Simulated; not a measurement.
# Be₂H₂ (singlet): wave-function methods side by side at distance Be1–H3 = 2.973 Å, cc-pVDZ

Aim: climb from Hartree-Fock through coupled cluster and multireference methods for Be₂H₂ (singlet) at one geometry and basis, and see what each rung misses.

Program: an electronic-structure code, Gaussian basis. Level of theory: cc-pVDZ, core rule «outside noble gas», up to 2 orbitals frozen. These are calculated values, not measurements.

Plan: UHF; CCSD(T) on RHF; CCSD(T) on UHF; BCCD(T) on RHF; CISD; CCSDT(Q) on RHF; CCSDT(Q) on UHF; CASSCF and MRCISD+Q, 2 electrons in 2 orbitals; CASSCF and NEVPT2, 2 electrons in 2 orbitals; Full CI.

45 further runs of the same task are left out: 25 for a known fault of the program, 13 that didn't finish, 7 set aside as unsound or not needed. Runs told in other sessions of the task aren't counted.

### 1 The geometry

The geometry derives from a PBE0/def2-TZVP stationary point (not a proven minimum). One bond is set to the value named and the two fragments are kept rigid.

4 atoms, charge 0, spin multiplicity 1.

Atoms are counted from 1 here; the program's logs count them from 0.

Bond lengths: Be2–H4 1.348 Å.

In the tables R marks a restricted determinant and U an unrestricted one; 'pair' is the active space of 2 electrons in 2 orbitals; energies count from the table's Hartree-Fock row.

### 2 UHF

in.yaml

```yaml
crystal:
  periodic: [false, false, false]
  atoms:
    - {symbol: Be, position_ang: [0.000000, 0.000000, 0.646360]}
    - {symbol: Be, position_ang: [0.000000, 0.000000, -1.459100]}
    - {symbol: H, position_ang: [0.000000, 0.000000, 3.619359]}
    - {symbol: H, position_ang: [0.000000, 0.000000, -2.806618]}
basis:
  gaussian: {orbitals: cc-pVDZ}
magnetization: {spin_polarized: true, initial_magnetization: 0}
hamiltonian: {xc: hf}
output: {orbitals: {seedname: orbitals}}
```

On the command line:

```sh
dft run in.yaml --threads 1 --pin off --events-out ev --progress --plain --max-ram 2393MiB
```

Output:

```text
Functional definition: HF
  name "HF"
  cite "Fock, Z. Phys. 61, 126 (1930) doi:10.1007/BF01340294"
  parent pbe
  exchange = exact_x
  correlation = 0
428 factors; their error is unknown
mean field evaluation 1: about -819.7906 eV, gradient 1.1e1 eV
mean field evaluation 2: about -822.3483 eV, gradient 3.5e0 eV
mean field evaluation 4: about -822.6098 eV, gradient 1.4e-1 eV
mean field evaluation 8: about -822.5922 eV, gradient 7.8e-5 eV
mean field evaluation 16: about -823.7078 eV, gradient 7.7e-2 eV
mean field evaluation 32: about -823.4738 eV, gradient 1.1e0 eV
mean field evaluation 64: about -822.3483 eV, gradient 3.5e0 eV
mean field -823.70488936 eV, -30.2705963568 hartree, gradient 1.6e-5 eV, S^2 0.851591; 2 other end points of the search recorded, 0 dependent functions left out
reference -823.70488936 eV, -30.2705963568 hartree; 5, 5 occupied and 33, 33 virtual orbitals, 428 factors
Total energy: -823.70488936 eV, -30.2705963568 hartree
```

It took 0.31 s on 1 thread of Arm Neoverse V1, shared host.

From the report: ⟨S²⟩ of the determinant 0.852 (pure singlet: 0.00). The determinant of HF (⟨S²⟩ 0.85) is far from a pure spin state, so its energy mixes those of several spin states; that is harmless only where they are near-degenerate.

The unrestricted solution breaks the spin symmetry, so the restricted determinant is unstable here.

### 3 CCSD(T) on RHF

in.yaml, as its differences from that of step 2:

```diff
@@ -9,4 +9,4 @@
   gaussian: {orbitals: cc-pVDZ}
-magnetization: {spin_polarized: true, initial_magnetization: 0}
-hamiltonian: {xc: hf}
-output: {orbitals: {seedname: orbitals}}
+magnetization: {spin_polarized: false}
+correlation: {method: ccsd_t, electrons: outside_noble_gas}
+output: {forces: true}
```

The command is unchanged.

Output:

```text
Functional definition: HF
  name "HF"
  cite "Fock, Z. Phys. 61, 126 (1930) doi:10.1007/BF01340294"
  parent pbe
  exchange = exact_x
  correlation = 0
344 factors; integrals over basis functions are off by at most 1.4e-3 eV
mean field evaluation 1: about -819.7097 eV, gradient 1.5e1 eV
mean field evaluation 2: about -819.7383 eV, gradient 1.5e1 eV
mean field evaluation 4: about -822.5500 eV, gradient 1.9e0 eV
mean field evaluation 8: about -822.5921 eV, gradient 7.5e-4 eV
mean field evaluation 16: about -822.5903 eV, gradient 4.9e-1 eV
mean field -822.59211206 eV, -30.2297025452 hartree, gradient 9.3e-6 eV, S^2 0.000000; 0 other end points of the search recorded, 0 dependent functions left out; unrestricted orbitals would lower it
unrestricted determinant -823.70482351 eV, -30.2705939367 hartree, S^2 0.8516
2 core orbitals not correlated: weight in the atoms' cores, before any rotation towards them, 1.000 or more for the frozen orbitals, at most 0.000 for the correlated occupied ones
reference -822.59211206 eV, -30.2297025452 hartree; 3, 3 occupied and 33, 33 virtual orbitals, 344 factors
second order -2.32994428 eV of doubles, -0.00000000 eV of singles
cycle   1  -2.94954839 eV  change   -6.2e-1 eV  update   1.2e-1
cycle   2  -3.49744359 eV  change   -5.5e-1 eV  update   7.5e-2
cycle   3  -3.60351944 eV  change   -1.1e-1 eV  update   3.3e-2
cycle   4  -3.59251554 eV  change    1.1e-2 eV  update   1.2e-2
cycle   5  -3.59955582 eV  change   -7.0e-3 eV  update   4.3e-3
cycle   6  -3.60091440 eV  change   -1.4e-3 eV  update   1.6e-3
cycle   7  -3.59901704 eV  change    1.9e-3 eV  update   5.3e-4
cycle   8  -3.59962363 eV  change   -6.1e-4 eV  update   2.2e-4
cycle   9  -3.59973908 eV  change   -1.2e-4 eV  update   8.5e-5
cycle  10  -3.59961415 eV  change    1.2e-4 eV  update   3.7e-5
cycle  11  -3.59962774 eV  change   -1.4e-5 eV  update   1.3e-5
cycle  12  -3.59962401 eV  change    3.7e-6 eV  update   5.2e-6
cycle  13  -3.59962874 eV  change   -4.7e-6 eV  update   2.2e-6
cycle  14  -3.59962946 eV  change   -7.3e-7 eV  update   7.2e-7
perturbative correction -0.11739728 eV, -0.0043142704 hartree
the calculation of the forces begins
mean field evaluation 32: about -822.5921 eV, gradient 9.3e-6 eV
Total energy: -826.30913880 eV, -30.3663007584 hartree
Atom 0 at     0.000000     0.000000     0.646360 Å, force     0.000000     0.000000     1.256496 eV/Å
Atom 1 at     0.000000     0.000000    -1.459100 Å, force    -0.000000     0.000000    -0.185199 eV/Å
Atom 2 at     0.000000     0.000000     3.619359 Å, force     0.000000     0.000000    -1.098918 eV/Å
Atom 3 at     0.000000     0.000000    -2.806618 Å, force     0.000000     0.000000     0.027621 eV/Å
Dipole moment:    -0.000000     0.000000    -0.376476 e Å
```

Wall time 0.7 s (1 thread of Arm Neoverse V1, shared host).

From the report: correlation -3.7170 eV; T1 0.062; largest double amplitude 0.38.

### 4 CCSD(T) on UHF

in.yaml, as its differences from that of step 3:

```diff
@@ -9,3 +9,3 @@
   gaussian: {orbitals: cc-pVDZ}
-magnetization: {spin_polarized: false}
+magnetization: {spin_polarized: true, initial_magnetization: 0}
 correlation: {method: ccsd_t, electrons: outside_noble_gas}
```

Launched as before.

Output:

```text
Functional definition: HF
  name "HF"
  cite "Fock, Z. Phys. 61, 126 (1930) doi:10.1007/BF01340294"
  parent pbe
  exchange = exact_x
  correlation = 0
344 factors; integrals over basis functions are off by at most 1.4e-3 eV
mean field evaluation 1: about -819.7097 eV, gradient 1.1e1 eV
mean field evaluation 2: about -819.7383 eV, gradient 1.1e1 eV
mean field evaluation 4: about -822.5500 eV, gradient 1.3e0 eV
mean field evaluation 8: about -822.5921 eV, gradient 1.1e-3 eV
mean field evaluation 16: about -823.7048 eV, gradient 1.5e-4 eV
mean field evaluation 32: about -822.5921 eV, gradient 7.5e-6 eV
mean field evaluation 64: about -823.6771 eV, gradient 4.5e-1 eV
mean field evaluation 96: about -820.7804 eV, gradient 3.6e0 eV
mean field evaluation 128: about -823.7048 eV, gradient 2.6e-2 eV
mean field evaluation 160: about -822.0528 eV, gradient 5.3e-1 eV
mean field evaluation 192: about -822.3562 eV, gradient 2.4e-3 eV
mean field evaluation 224: about -823.7048 eV, gradient 3.1e-4 eV
mean field evaluation 256: about -822.3591 eV, gradient 2.2e-1 eV
mean field evaluation 288: about -820.2686 eV, gradient 1.7e-4 eV
mean field -823.70482351 eV, -30.2705939367 hartree, gradient 8.7e-6 eV, S^2 0.851589; 11 other end points of the search recorded, 0 dependent functions left out
determinant -823.70482351 eV, -30.2705939367 hartree, with singles and doubles -826.05322446 eV, -30.3568960798 hartree
determinant -822.35619357 eV, -30.2210327005 hartree, with singles and doubles -824.62146201 eV, -30.3042797804 hartree
determinant -820.26860666 eV, -30.1443152966 hartree, with singles and doubles -824.87878790 eV, -30.3137363324 hartree
determinant -822.59211206 eV, -30.2297025452 hartree, with singles and doubles -826.23373435 eV, -30.3635296961 hartree
2 core orbitals not correlated: weight in the atoms' cores, before any rotation towards them, 1.000 or more for the frozen orbitals, at most 0.000 for the correlated occupied ones
reference -823.70482351 eV, -30.2705939367 hartree; 3, 3 occupied and 33, 33 virtual orbitals, 344 factors
second order -1.58441207 eV of doubles, -0.00000000 eV of singles
cycle   1  -2.31650115 eV  change   -1.0e-1 eV  update   2.3e-2
cycle   2  -2.32412796 eV  change   -7.6e-3 eV  update   1.5e-2
cycle   3  -2.34094917 eV  change   -1.7e-2 eV  update   1.3e-2
cycle   4  -2.36873059 eV  change   -2.8e-2 eV  update   1.1e-2
cycle   5  -2.41606561 eV  change   -4.7e-2 eV  update   9.1e-3
cycle   6  -2.45991604 eV  change   -4.4e-2 eV  update   6.0e-3
cycle   7  -2.47251109 eV  change   -1.3e-2 eV  update   2.9e-3
cycle   8  -2.47877598 eV  change   -6.3e-3 eV  update   1.3e-3
cycle   9  -2.48115896 eV  change   -2.4e-3 eV  update   5.6e-4
cycle  10  -2.48083923 eV  change    3.2e-4 eV  update   2.2e-4
cycle  11  -2.48089122 eV  change   -5.2e-5 eV  update   1.1e-4
cycle  12  -2.48097490 eV  change   -8.4e-5 eV  update   4.3e-5
cycle  13  -2.48094459 eV  change    3.0e-5 eV  update   1.6e-5
cycle  14  -2.48095835 eV  change   -1.4e-5 eV  update   8.2e-6
cycle  15  -2.48096140 eV  change   -3.0e-6 eV  update   3.5e-6
cycle  16  -2.48096411 eV  change   -2.7e-6 eV  update   1.3e-6
cycle  17  -2.48096553 eV  change   -1.4e-6 eV  update   5.3e-7
cycle  18  -2.48096558 eV  change   -5.0e-8 eV  update   2.5e-7
perturbative correction -0.07902903 eV, -0.0029042631 hartree
the calculation of the forces begins
Total energy: -826.26481811 eV, -30.3646720031 hartree
Atom 0 at     0.000000     0.000000     0.646360 Å, force     0.000000     0.000000     1.307584 eV/Å
Atom 1 at     0.000000     0.000000    -1.459100 Å, force    -0.000000    -0.000000    -0.146285 eV/Å
Atom 2 at     0.000000     0.000000     3.619359 Å, force     0.000000    -0.000000    -1.191637 eV/Å
Atom 3 at     0.000000     0.000000    -2.806618 Å, force    -0.000000     0.000000     0.030338 eV/Å
Dipole moment:     0.000000    -0.000000    -0.391074 e Å
```

Run time: 2.3 s. Hardware: 1 thread of Arm Neoverse V1, shared host.

From the report: ⟨S²⟩ of the determinant 0.852 (pure singlet: 0.00); correlation -2.5600 eV; T1 0.095; largest double amplitude 0.38. The determinant of CCSD(T) (⟨S²⟩ 0.85) is far from a pure spin state, so its energy mixes those of several spin states; high orders of coupled cluster remove much of that, low ones don't.

### 5 BCCD(T) on RHF

in.yaml, as its differences from that of step 4:

```diff
@@ -9,4 +9,3 @@
   gaussian: {orbitals: cc-pVDZ}
-magnetization: {spin_polarized: true, initial_magnetization: 0}
-correlation: {method: ccsd_t, electrons: outside_noble_gas}
-output: {forces: true}
+magnetization: {spin_polarized: false}
+correlation: {method: bccd_t, electrons: outside_noble_gas}
```

Same command.

Output:

```text
Functional definition: HF
  name "HF"
  cite "Fock, Z. Phys. 61, 126 (1930) doi:10.1007/BF01340294"
  parent pbe
  exchange = exact_x
  correlation = 0
344 factors; integrals over basis functions are off by at most 1.4e-3 eV
mean field evaluation 1: about -819.7097 eV, gradient 1.5e1 eV
mean field evaluation 2: about -819.7383 eV, gradient 1.5e1 eV
mean field evaluation 4: about -822.5500 eV, gradient 1.9e0 eV
mean field evaluation 8: about -822.5921 eV, gradient 7.5e-4 eV
mean field evaluation 16: about -822.5903 eV, gradient 4.9e-1 eV
mean field -822.59211206 eV, -30.2297025452 hartree, gradient 9.3e-6 eV, S^2 0.000000; 0 other end points of the search recorded, 0 dependent functions left out; unrestricted orbitals would lower it
unrestricted determinant -823.70482351 eV, -30.2705939367 hartree, S^2 0.8516
2 core orbitals not correlated: weight in the atoms' cores, before any rotation towards them, 1.000 or more for the frozen orbitals, at most 0.000 for the correlated occupied ones
reference -822.59211206 eV, -30.2297025452 hartree; 3, 3 occupied and 33, 33 virtual orbitals, 344 factors
second order -2.32994428 eV of doubles, -0.00000000 eV of singles
cycle   1  -2.98486369 eV  change   -6.5e-1 eV  update   1.2e-1
cycle   2  -3.47407381 eV  change   -4.9e-1 eV  update   7.0e-2
cycle   3  -3.61171837 eV  change   -1.4e-1 eV  update   3.6e-2
cycle   4  -3.57966884 eV  change    3.2e-2 eV  update   1.2e-2
cycle   5  -3.59639354 eV  change   -1.7e-2 eV  update   6.2e-3
cycle   6  -3.59781620 eV  change   -1.4e-3 eV  update   1.8e-3
cycle   7  -3.59546253 eV  change    2.4e-3 eV  update   5.6e-4
cycle   8  -3.59572870 eV  change   -2.7e-4 eV  update   1.7e-4
cycle   9  -3.59590639 eV  change   -1.8e-4 eV  update   8.1e-5
cycle  10  -3.59584247 eV  change    6.4e-5 eV  update   3.6e-5
cycle  11  -3.59584477 eV  change   -2.3e-6 eV  update   1.6e-5
cycle  12  -3.59584511 eV  change   -3.4e-7 eV  update   5.6e-6
cycle  13  -3.59584829 eV  change   -3.2e-6 eV  update   2.5e-6
perturbative correction -0.11172521 eV, -0.0041058256 hartree
Total energy: -826.29968555 eV, -30.3659533580 hartree
```

It took 0.52 s on 1 thread of Arm Neoverse V1, shared host.

From the report: correlation -3.7076 eV; largest double amplitude 0.38.

### 6 CISD

in.yaml, as its differences from that of step 5:

```diff
@@ -9,3 +9,2 @@
   gaussian: {orbitals: cc-pVDZ}
-magnetization: {spin_polarized: false}
-correlation: {method: bccd_t, electrons: outside_noble_gas}
+correlation: {active_space: {ras: {orbitals: [3, 0, 33], electrons: 6, max_holes: 2, max_particles: 2}, fixed_orbitals: true}}
```

The command is unchanged.

Output:

```text
Functional definition: HF
  name "HF"
  cite "Fock, Z. Phys. 61, 126 (1930) doi:10.1007/BF01340294"
  parent pbe
  exchange = exact_x
  correlation = 0
344 factors; integrals over basis functions are off by at most 1.4e-3 eV
mean field evaluation 1: about -819.7097 eV, gradient 1.5e1 eV
mean field evaluation 2: about -819.7383 eV, gradient 1.5e1 eV
mean field evaluation 4: about -822.5500 eV, gradient 1.9e0 eV
mean field evaluation 8: about -822.5921 eV, gradient 7.5e-4 eV
mean field -822.59211206 eV, -30.2297025452 hartree, gradient 9.3e-6 eV, S^2 0.000000; 0 other end points of the search recorded, 0 dependent functions left out
reference -822.59211206 eV, -30.2297025452 hartree; 5, 5 occupied and 33, 33 virtual orbitals, 344 factors
state -825.83407637 eV, -30.3488425361 hartree
Total energy: -825.83407637 eV, -30.3488425361 hartree
```

Wall time 0.7 s (1 thread of Arm Neoverse V1, shared host).

From the report: 4,276 determinants.

### 7 CCSDT(Q) on RHF

in.yaml, as its differences from that of step 6:

```diff
@@ -9,2 +9,3 @@
   gaussian: {orbitals: cc-pVDZ}
-correlation: {active_space: {ras: {orbitals: [3, 0, 33], electrons: 6, max_holes: 2, max_particles: 2}, fixed_orbitals: true}}
+magnetization: {spin_polarized: false}
+correlation: {method: ccsdt_q, electrons: outside_noble_gas}
```

The command is unchanged.

Output:

```text
Functional definition: HF
  name "HF"
  cite "Fock, Z. Phys. 61, 126 (1930) doi:10.1007/BF01340294"
  parent pbe
  exchange = exact_x
  correlation = 0
652 factors; integrals over basis functions are off by at most 2.3e-7 eV
mean field evaluation 1: about -819.7116 eV, gradient 1.5e1 eV
mean field evaluation 2: about -819.7408 eV, gradient 1.5e1 eV
mean field evaluation 4: about -822.5482 eV, gradient 1.9e0 eV
mean field evaluation 8: about -822.5921 eV, gradient 8.0e-4 eV
mean field evaluation 16: about -822.5903 eV, gradient 4.8e-1 eV
mean field -822.59214564 eV, -30.2297037794 hartree, gradient 8.8e-6 eV, S^2 0.000000; 0 other end points of the search recorded, 0 dependent functions left out; unrestricted orbitals would lower it
unrestricted determinant -823.70488038 eV, -30.2705960269 hartree, S^2 0.8516
2 core orbitals not correlated: weight in the atoms' cores, before any rotation towards them, 1.000 or more for the frozen orbitals, at most 0.000 for the correlated occupied ones
reference -822.59214564 eV, -30.2297037794 hartree; 3, 3 occupied and 33, 33 virtual orbitals, 652 factors
second order -2.33001100 eV of doubles, -0.00000000 eV of singles
cycle   1  -2.94958401 eV  change   -6.2e-1 eV  update   1.2e-1
cycle   2  -3.54527014 eV  change   -6.0e-1 eV  update   7.9e-2
cycle   3  -3.73000984 eV  change   -1.8e-1 eV  update   4.3e-2
cycle   4  -3.71790627 eV  change    1.2e-2 eV  update   1.8e-2
cycle   5  -3.73979569 eV  change   -2.2e-2 eV  update   6.8e-3
cycle   6  -3.74407128 eV  change   -4.3e-3 eV  update   3.4e-3
cycle   7  -3.73796099 eV  change    6.1e-3 eV  update   1.8e-3
cycle   8  -3.74017422 eV  change   -2.2e-3 eV  update   1.0e-3
cycle   9  -3.74169962 eV  change   -1.5e-3 eV  update   4.0e-4
cycle  10  -3.74072324 eV  change    9.8e-4 eV  update   1.8e-4
cycle  11  -3.74089127 eV  change   -1.7e-4 eV  update   6.6e-5
cycle  12  -3.74088886 eV  change    2.4e-6 eV  update   2.4e-5
cycle  13  -3.74089836 eV  change   -9.5e-6 eV  update   1.2e-5
cycle  14  -3.74090184 eV  change   -3.5e-6 eV  update   4.8e-6
cycle  15  -3.74090305 eV  change   -1.2e-6 eV  update   2.6e-6
cycle  16  -3.74090159 eV  change    1.5e-6 eV  update   1.1e-6
cycle  17  -3.74090139 eV  change    2.0e-7 eV  update   4.7e-7
perturbative correction -0.00711825 eV, -0.0002615908 hartree
Total energy: -826.34016528 eV, -30.3674409605 hartree
```

It took 1.9 s on 1 thread of Arm Neoverse V1, shared host.

From the report: correlation -3.7480 eV; T1 0.065; largest double amplitude 0.41.

### 8 CCSDT(Q) on UHF

in.yaml, as its differences from that of step 7:

```diff
@@ -9,3 +9,3 @@
   gaussian: {orbitals: cc-pVDZ}
-magnetization: {spin_polarized: false}
+magnetization: {spin_polarized: true, initial_magnetization: 0}
 correlation: {method: ccsdt_q, electrons: outside_noble_gas}
```

The command is unchanged.

Output:

```text
Functional definition: HF
  name "HF"
  cite "Fock, Z. Phys. 61, 126 (1930) doi:10.1007/BF01340294"
  parent pbe
  exchange = exact_x
  correlation = 0
652 factors; integrals over basis functions are off by at most 2.3e-7 eV
mean field evaluation 1: about -819.7116 eV, gradient 1.1e1 eV
mean field evaluation 2: about -819.7408 eV, gradient 1.1e1 eV
mean field evaluation 4: about -822.5482 eV, gradient 1.3e0 eV
mean field evaluation 8: about -822.5921 eV, gradient 1.1e-3 eV
mean field evaluation 16: about -823.7049 eV, gradient 1.2e-4 eV
mean field evaluation 32: about -822.5921 eV, gradient 6.2e-6 eV
mean field evaluation 64: about -823.6778 eV, gradient 4.5e-1 eV
mean field evaluation 96: about -820.7857 eV, gradient 3.6e0 eV
mean field evaluation 128: about -823.7049 eV, gradient 1.8e-2 eV
mean field evaluation 160: about -821.6910 eV, gradient 2.0e0 eV
mean field evaluation 192: about -822.3403 eV, gradient 3.4e-1 eV
mean field evaluation 224: about -818.8218 eV, gradient 4.9e-1 eV
mean field evaluation 256: about -822.3563 eV, gradient 3.0e-3 eV
mean field -823.70488038 eV, -30.2705960269 hartree, gradient 4.5e-6 eV, S^2 0.851592; 11 other end points of the search recorded, 0 dependent functions left out
determinant -823.70488038 eV, -30.2705960269 hartree, with singles and doubles -826.05329846 eV, -30.3568987993 hartree
determinant -822.35627582 eV, -30.2210357234 hartree, with singles and doubles -824.62155177 eV, -30.3042830790 hartree
determinant -820.26866520 eV, -30.1443174479 hartree, with singles and doubles -824.88538354 eV, -30.3139787176 hartree
determinant -822.59214564 eV, -30.2297037794 hartree, with singles and doubles -826.23381093 eV, -30.3635325103 hartree
2 core orbitals not correlated: weight in the atoms' cores, before any rotation towards them, 1.000 or more for the frozen orbitals, at most 0.000 for the correlated occupied ones
reference -823.70488038 eV, -30.2705960269 hartree; 3, 3 occupied and 33, 33 virtual orbitals, 652 factors
second order -1.58444077 eV of doubles, -0.00000000 eV of singles
cycle   1  -2.00542030 eV  change   -4.2e-1 eV  update   6.9e-2
cycle   2  -2.27853792 eV  change   -2.7e-1 eV  update   3.8e-2
cycle   3  -2.31750658 eV  change   -3.9e-2 eV  update   2.1e-2
cycle   4  -2.34108114 eV  change   -2.4e-2 eV  update   1.7e-2
cycle   5  -2.36609784 eV  change   -2.5e-2 eV  update   1.6e-2
cycle   6  -2.40177045 eV  change   -3.6e-2 eV  update   1.5e-2
cycle   7  -2.50364784 eV  change   -1.0e-1 eV  update   1.4e-2
cycle   8  -2.59369585 eV  change   -9.0e-2 eV  update   1.0e-2
cycle   9  -2.58531819 eV  change    8.4e-3 eV  update   5.9e-3
cycle  10  -2.62920918 eV  change   -4.4e-2 eV  update   3.7e-3
cycle  11  -2.62234976 eV  change    6.9e-3 eV  update   2.3e-3
cycle  12  -2.62583267 eV  change   -3.5e-3 eV  update   9.2e-4
cycle  13  -2.62516861 eV  change    6.6e-4 eV  update   5.4e-4
cycle  14  -2.62601002 eV  change   -8.4e-4 eV  update   4.1e-4
cycle  15  -2.62631848 eV  change   -3.1e-4 eV  update   1.8e-4
cycle  16  -2.62639360 eV  change   -7.5e-5 eV  update   9.2e-5
cycle  17  -2.62644367 eV  change   -5.0e-5 eV  update   5.0e-5
cycle  18  -2.62648571 eV  change   -4.2e-5 eV  update   2.4e-5
cycle  19  -2.62649246 eV  change   -6.8e-6 eV  update   1.1e-5
cycle  20  -2.62651359 eV  change   -2.1e-5 eV  update   6.0e-6
cycle  21  -2.62652186 eV  change   -8.3e-6 eV  update   3.1e-6
cycle  22  -2.62652636 eV  change   -4.5e-6 eV  update   1.3e-6
cycle  23  -2.62652785 eV  change   -1.5e-6 eV  update   6.4e-7
cycle  24  -2.62652820 eV  change   -3.5e-7 eV  update   3.6e-7
perturbative correction -0.00796787 eV, -0.0002928137 hartree
WARN: these amplitudes may be one of several solutions (largest doubles amplitude 0.53, level shift 0.00 eV)
Total energy: -826.33937645 eV, -30.3674119716 hartree
```

It took 8 s on 1 thread of Arm Neoverse V1, shared host.

From the report: ⟨S²⟩ of the determinant 0.852 (pure singlet: 0.00); correlation -2.6345 eV; T1 0.125; largest double amplitude 0.53. The determinant of CCSDT(Q) (⟨S²⟩ 0.85) is far from a pure spin state, so its energy mixes those of several spin states; high orders of coupled cluster remove much of that, low ones don't. The report flags that the cluster equations may have other roots.

(Continued in part 2 of 2.)
